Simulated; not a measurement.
# TiRh3: response to strain, part 2 of 2

Aim: deform TiRh3 (zz strain of -2 %) and compute stress, forces and field gradients with LAPW, PAW and all-electron datasets made for the crystal.

DFT LDA; a database cell (COD). «Crystal datasets» are all-electron PAW datasets made for this crystal. The steps go on from the part before.

### Step 5. All-electron PAW on datasets made for the crystal

File input.yaml:

```yaml
crystal:
  lattice:
    - [3.822, 0.0, 0.0]
    - [0.0, 3.822, 0.0]
    - [0.0, 0.0, 3.74556]
  atoms:
    - { symbol: Ti, position: [0.0, 0.0, 0.0] }
    - { symbol: Rh, position: [0.0, 0.5, 0.5] }
    - { symbol: Rh, position: [0.5, 0.0, 0.5] }
    - { symbol: Rh, position: [0.5, 0.5, 0.0] }
kpoints:
  mp_grid: { grid: [10, 10, 10] }
scf:
  occupations: { method: fermi_dirac, width: 0.03 }
hamiltonian:
  xc: lda
  pseudopotentials: { kind: all_electron, datasets: crystal }
output:
  forces: true
  stress: true
  eigenvalues: true
  efg: { contact_densities: true }
```

Command:

```console
$ dft run input.yaml --threads 1 --pin off --max-ram 4096MiB --backend cpu --events-out ev --progress --plain --runs-dir out
```

Log:

```text
hamiltonian.pseudopotentials.datasets: crystal makes datasets for this crystal and solves the spheres of its atoms anew in each pass: cutoff 300.0 eV, the density's 1200.0 eV; for an error of 0.50 meV an atom under PBE, 2.0 meV for the cell; an energy difference from a run of another recipe may be off by several times the error for the cell, under r2SCAN by more, where some 0.1 meV an atom stays at smaller errors; Ti in spheres of 1.334 Å, 4 of its electrons in bands, 8 on its site; Rh in spheres of 1.334 Å, 9 of its electrons in bands, 8 on its site; only band paths and densities of states list, in semicore columns, the levels of the semicore shells that are solved separately: 3s of Ti, 3p of Ti, 4s of Rh, 4p of Rh
band count auto-derived: 25 (N_el = 31.0; filled up to band 16; 20 by the electrons, moments and atoms)
Rh: output.efg is read without spin–orbit coupling, which moves field gradients at and beside such atoms by some per cent and up to a factor of two; PAW files take it under magnetization.noncollinear and magnetization.spin_orbit
Engine: dft
Pseudopotentials: kind: all_electron
Pseudopotential: Ti, paw, valence charge 12, recommended cutoff 300 eV (normal), Koelling and Harmon's equation, gaussian nucleus
Pseudopotential: Rh, paw, valence charge 17, recommended cutoff 300 eV (normal), Koelling and Harmon's equation, gaussian nucleus
Functional definition: SPW92
  exchange = slater_x
  correlation = pw_c
Crystal: 4 atoms, lattice volume = 54.714 Å³
Basis set: ecut = 300 eV, 627 PW (Γ)
Bands: 25, of which v1, the nominal top of the filled ones, is band 16 counted from 1 (15 counted from 0)
Symmetry: 16 space group operations
Space group: P4/mmm (ITA 123), of the structure as read, at distance tolerance 3.8e-5 Å
k-points: 126 of 1000
Non-local potential: Ti, projectors of the file, l = 0: 1, l = 1: 1, l = 2: 2
Non-local potential: Rh, projectors of the file, l = 0: 1, l = 1: 1, l = 2: 2
PAW form: soft (Blöchl's): semilocal exchange-correlation on the pseudo side does not see the compensation charge
PAW one-centre angular grid: Ti, 590 points (default); XC on its mesh's 1941 points in the sphere
PAW one-centre angular grid: Rh, 590 points (default); XC on its mesh's 1869 points in the sphere
Initial density: superposition of atomic densities (neutral atoms: chi_scale 0, normalization atom)
Initial wavefunctions: pseudopotential atomic-orbital guess
Functional: x = slater, c = lda
iter 1 solved again at ethr=7.01e-2 eV; its pass at ethr=1.00e-1 eV (dr2=2.17e1 eV) is discarded
SCF iter   1: F=—  HF=-413380.126651 eV  |F-HF|=—  |Δ(HF+E_count)|=         —  Δρ=1.84e-1  dr2=2.21e1  ethr=7.01e-2  ⟨swp⟩=2.0  Hψ=17371  notcnv=0
preconditioner: auto → Kerker (q_TF=auto, 2.482 Å⁻¹)  [metal: Δε(μ)=0.010 eV  Ē_g=6.453 eV  σ=0.030 eV  W_gap=0.09  n_scr=18 (ndim 8)  ℏωp=28.0 eV  f_vac=0.000  D(μ)=3.51/eV (n_scr^D=32)]
SCF iter   2: F=—  HF=-413377.007038 eV  |F-HF|=—  |Δ(HF+E_count)|=    3.12e0  Δρ=6.54e-2  dr2=2.78e0  ethr=7.01e-2  ⟨swp⟩=2.3  Hψ=6346  notcnv=1  defer=2
SCF iter   3: F=—  HF=-413376.342416 eV  |F-HF|=—  |Δ(HF+E_count)|=   6.65e-1  Δρ=2.46e-2  dr2=3.14e-1  ethr=8.96e-3  ⟨swp⟩=3.1  Hψ=7353  notcnv=0  defer=3
SCF iter   4: F=—  HF=-413376.241373 eV  |F-HF|=—  |Δ(HF+E_count)|=   1.01e-1  Δρ=9.11e-3  dr2=5.54e-2  ethr=1.01e-3  ⟨swp⟩=2.8  Hψ=8053  notcnv=0  defer=9
SCF iter   5: F=—  HF=-413376.260320 eV  |F-HF|=—  |Δ(HF+E_count)|=   1.89e-2  Δρ=7.18e-3  dr2=4.12e-2  ethr=1.79e-4  ⟨swp⟩=3.6  Hψ=7158  notcnv=0  defer=19
iter 6 solved again at ethr=9.76e-7 eV; its pass at ethr=1.33e-4 eV (dr2=3.03e-4 eV) is discarded
SCF iter   6: F=—  HF=-413376.263221 eV  |F-HF|=—  |Δ(HF+E_count)|=   2.90e-3  Δρ=9.03e-4  dr2=3.24e-4  ethr=9.76e-7  ⟨swp⟩=3.3  Hψ=14045  notcnv=0  defer=4
SCF iter   7: F=—  HF=-413376.263233 eV  |F-HF|=—  |Δ(HF+E_count)|=   1.15e-5  Δρ=3.46e-4  dr2=5.77e-5  ethr=9.76e-7  ⟨swp⟩=3.0  Hψ=5357  notcnv=0  defer=2
SCF iter   8: F=—  HF=-413376.263222 eV  |F-HF|=—  |Δ(HF+E_count)|=   1.11e-5  Δρ=8.79e-5  dr2=6.01e-6  ethr=1.86e-7  ⟨swp⟩=2.2  Hψ=5191  notcnv=0  defer=3
SCF iter   9: F=—  HF=-413376.263221 eV  |F-HF|=—  |Δ(HF+E_count)|=   6.68e-7  Δρ=2.01e-5  dr2=2.38e-7  ethr=1.94e-8  ⟨swp⟩=2.3  Hψ=5192  notcnv=0  defer=1
SCF iter  10: F=-413376.263221 eV  HF=-413376.263221 eV  |F-HF|=8.81e-8  |Δ(HF+E_count)|=   3.47e-8  Δρ=1.02e-5  dr2=9.93e-8  ethr=7.69e-10  ⟨swp⟩=3.0  Hψ=6120  notcnv=0
SCF 1 converged in 10 iterations: F = -413376.263242 eV  dr2 = 9.93e-8
  Residual-converged pass: ⟨swp⟩=3.3  Hψ=6969  notcnv=0  max |occ|·‖R‖ = 6.6e-6 eV (tolerance 6.7e-6 eV)  dr2=9.85e-8  dr2_onsite=2.42e-8  max |Δocc| = 3.2e-10
SCF converged after 10 iterations
Free energy (F): -413376.263242 eV
Harris-Foulkes:  -413376.263242 eV  (|F-HF|=8.81e-8)
Internal energy: -413376.251961 eV  (E = F + TS)
E sigma→0 (E₀):  -413376.257601 eV
Entropy (-TS):   -0.011281 eV (-2.820 meV/atom)
Past the cutoff: the bands carry plane waves up to 1.75 times it, of which those up to 1.5 times it add -0.000494 eV an atom, each by itself; the spheres take 0.000236 eV an atom off the energy for waves past 1.75 times it
By the cutoff:   a pressure is off by up to 0.009 GPa (1.2 times the spheres' own share and the shells' term, over an atom's volume, and 0.004 GPa: a bound that held against runs at twice the plane waves)
Past the cutoffs: a stress includes 0.0046 GPa for waves and charges beyond them, in addition to the slope of what the spheres take
In the spheres:  the bands' charges fall short by 1.5e-6 e at most (sound up to 1e-3), those of shells solved beside the bands by 5.1e-7 e (sound up to 5e-4)
Fermi energy:    22.493116 eV
--- Per-component energies (eV) ---
  The terms above E_closure are by the made datasets' own strengths, without shells solved beside the bands.
--- Forces (eV/Å), atoms counted from 1 ---
  atom   1  Ti     0.00000000     0.00000000     0.00000000
  atom   2  Rh     0.00000000     0.00000000     0.00000000
  atom   3  Rh     0.00000000    -0.00000000    -0.00000000
  atom   4  Rh     0.00000000    -0.00000000    -0.00000000
  max |Σ_I F_I| component: 6.31e-29 eV/Å
--- Stress (GPa, compression-positive) ---
       -6.682367      -0.000000      -0.000000
       -0.000000      -6.682367      -0.000000
       -0.000000      -0.000000      -2.730555
  P = ⅓ Tr σ = -5.3651 GPa (-53.651 kbar)
  It holds what live shells' own plane waves past their cutoff add
--- PAW observables at the nuclei: V_zz in 10²¹ V/m², potentials from the cell's mean, atoms counted from 1 ---
  atom   1  Ti V_zz =    -0.057065   η = 0.0000   by run symmetry: allowed
            electrostatic potential = -2536.909120 V   contact ρ = 56472.418261 e/Å³
  atom   2  Rh V_zz =    -3.170711   η = 0.1278   by run symmetry: allowed
            electrostatic potential = -7024.246154 V   contact ρ = 786638.839872 e/Å³
  atom   3  Rh V_zz =    -3.170711   η = 0.1278   by run symmetry: allowed
            electrostatic potential = -7024.246154 V   contact ρ = 786638.839877 e/Å³
  atom   4  Rh V_zz =    -2.677822   η = 0.0000   by run symmetry: allowed
            electrostatic potential = -7024.267534 V   contact ρ = 786638.686827 e/Å³
--- Band table (eV; the first three rows and the last of 126) ---
  k-point 0: bands = ["15.0191", "16.5828", "16.9778", "16.9881", "17.2317", "17.2538", "17.2538", "20.3100", "20.3100", "20.5013", "22.1935", "22.4223", "23.3805", "23.7596", "23.9212", "23.9212", "25.2344", "25.2648", "25.8576", "25.9729", "25.9729", "26.0301"]
  k-point 1: bands = ["15.1579", "16.6747", "17.0576", "17.0883", "17.2863", "17.3396", "17.3396", "20.3589", "20.3589", "20.4110", "22.2164", "22.3151", "23.2731", "23.4324", "23.4324", "23.7600", "25.0897", "25.1602", "25.3078", "25.3078", "25.8527", "26.0251"]
  k-point 2: bands = ["15.5591", "16.9342", "17.2479", "17.4048", "17.4448", "17.5945", "17.5945", "20.1607", "20.4885", "20.4885", "22.0137", "22.2749", "22.4692", "22.4692", "22.9571", "23.7611", "24.3329", "24.7563", "24.7563", "24.9698", "25.2911", "25.8406"]
  k-point 125: bands = ["17.0081", "17.0391", "17.0391", "17.0552", "19.4721", "19.6227", "19.6227", "20.3500", "20.3500", "20.4442", "20.7868", "21.0287", "23.3958", "23.3958", "23.4900", "23.5007", "23.6453", "23.6453", "23.6455", "25.1205", "25.1205", "25.1254"]
```

Wall time 66 s (1 thread of AMD EPYC 7R43 (Zen 3), shared host); peak memory 1.1 GiB.

Read from it: pressure -5.37 GPa; no gap; Vzz Ti1 -0.06 (η = 0.00), Rh2 -3.17 (η = 0.13), Rh4 -2.68 (η = 0.00) (10²¹ V/m²).

### Step 6. Stress and forces compared

Stress (GPa, compression positive):

| method | xx | yy | zz | yz | xz | xy |
| --- | --- | --- | --- | --- | --- | --- |
| LAPW | -6.68 | -6.68 | -2.73 | 0.00 | 0.00 | 0.00 |
| PAW | -6.74 | -6.74 | -2.78 | 0.00 | 0.00 | 0.00 |
| crystal datasets | -6.68 | -6.68 | -2.73 | 0.00 | 0.00 | 0.00 |

| method | pressure (GPa) | Vzz Ti1 (10²¹ V/m²) | Vzz Rh2 (10²¹ V/m²) | Vzz Rh4 (10²¹ V/m²) | SCF cycles, by the record's count |
| --- | --- | --- | --- | --- | --- |
| LAPW | -5.36 | – | – | – | 14 |
| PAW | -5.42 | -0.05 | -3.09 | -2.61 | 6 |
| crystal datasets | -5.37 | -0.06 | -3.17 | -2.68 | 10 |

### Step 7. Summary of results

What follows sums up all 2 parts.

| quantity | value |
| --- | --- |
| pressure | LAPW -5.36, PAW -5.42, crystal datasets -5.37 GPa |
| largest shear or deviatoric stress (LAPW) | 2.63 GPa |

What this shows: The largest part of the stress beyond the pressure is 2.63 GPa in size, in the zz component; the atoms are carried along and not relaxed. No run of the undeformed cell stands beside it, so pressure and stress hold what the given cell had before the change, as far as its symmetry allows. PAW: stress within 0.06 GPa of LAPW. Crystal datasets: stress within 0.01 GPa of LAPW.
